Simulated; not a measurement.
**La3Y2F: from a guess to a relaxed structure**

The task: take a trial cell of La3Y2F to zero force and stress.

Method: DFT PBE, scalar-relativistic, plane waves, PAW.

### Step 1. The starting structure

It takes space group P4/mmm (No. 123, tetragonal). The conventional cell has a = 3.593 Å, b = 3.593 Å, c = 11.014 Å, α = 90.00°, β = 90.00°, γ = 90.00°. La (site symmetry 4mm) is surrounded by 4 Y at 3.08 Å and 4 F at 3.23 Å and 5 La at 3.51 to 3.59 Å. La (site symmetry 4/mmm) has 8 Y at 3.10 Å and 6 La at 3.51 to 3.59 Å as nearest neighbours. Around Y (site symmetry 4mm) lie 8 La at 3.08 to 3.10 Å. F (site symmetry 4/mmm) is surrounded by 8 La at 3.23 Å.

Structure file:

```cif
data_structure
_symmetry_space_group_name_H-M 'P4/mmm'
_symmetry_Int_Tables_number 123
_cell_length_a 3.5933
_cell_length_b 3.5933
_cell_length_c 11.0135
_cell_angle_alpha 90.000
_cell_angle_beta 90.000
_cell_angle_gamma 90.000
_cell_volume 142.20
loop_
_atom_site_label
_atom_site_type_symbol
_atom_site_symmetry_multiplicity
_atom_site_Wyckoff_symbol
_atom_site_fract_x
_atom_site_fract_y
_atom_site_fract_z
_atom_site_occupancy
La1 La 2 h 0.50000 0.50000 0.18173 1
La2 La 1 d 0.50000 0.50000 0.50000 1
Y1 Y 2 g 0.00000 0.00000 0.33928 1
F1 F 1 a 0.00000 0.00000 0.00000 1
```

A structure generator made this guess: species swapped into a database cell of Mg3HgAu2 (P4/mmm, No. 123), with La on the Mg sites, F on the Hg sites and Y on the Au sites. Its size is a rough estimate.

### Step 2. The guess as it stands, on a coarse mesh

input.yaml reads:

```yaml
crystal:
  lattice:
    - [3.59328054, 0.0, 0.0]
    - [0.0, 3.59328054, 0.0]
    - [0.0, 0.0, 11.01352193]
  atoms:
    - { symbol: La, position: [0.5, 0.5, 0.1817286] }
    - { symbol: La, position: [0.5, 0.5, 0.5] }
    - { symbol: La, position: [0.5, 0.5, 0.8182714] }
    - { symbol: "Y", position: [0.0, 0.0, 0.3392778] }
    - { symbol: "Y", position: [0.0, 0.0, 0.6607222] }
    - { symbol: F, position: [0.0, 0.0, 0.0] }
basis:
  ecutwfc: 420
kpoints:
  mp_grid: { grid: [6, 6, 2] }
hamiltonian:
  xc: pbe
scf:
  occupations: { method: gaussian, width: 0.1 }
  lower_state_search: "off"
output:
  forces: true
  stress: true
  eigenvalues: true
```

Launch:

```
$ dft run input.yaml --threads 1 --pin off --max-ram 2560MiB --backend cpu --events-out ev --progress --plain --runs-dir out
```

Log, shortened:

```text
[...]
SCF converged after 9 iterations
Free energy (F): -27252.694045 eV
[...]
E sigma→0 (E₀):  -27252.675940 eV
Entropy (-TS):   -0.036210 eV (-6.035 meV/atom)
Fermi energy:    13.830200 eV
[...]
--- Forces (eV/Å), atoms counted from 1 ---
  atom   1  La     0.00000000     0.00000000    -2.17496574
  atom   2  La     0.00000000     0.00000000     0.00000000
  atom   3  La     0.00000000     0.00000000     2.17496574
  atom   4  Y      0.00000000     0.00000000     0.28906651
  atom   5  Y      0.00000000     0.00000000    -0.28906651
  atom   6  F     -0.00000000    -0.00000000     0.00000000
[...]
--- Stress (GPa, compression-positive) ---
       16.466025       0.000000       0.000000
        0.000000      16.466025       0.000000
        0.000000       0.000000      16.037032
  P = ⅓ Tr σ = 16.3230 GPa (163.230 kbar)
--- Band table (eV; the first three rows and the last of 20) ---
[...]
```

Wall time 4.6 s (1 thread of Intel Xeon 6975P-C (Granite Rapids), shared host); peak memory 0.49 GiB.

From the probe: pressure 16.3 GPa, largest force 2.17 eV/Å, gap on this mesh none (metal). A guess like this is first relaxed loosely on the coarse mesh.

(Part 1 of 4 ends here.)
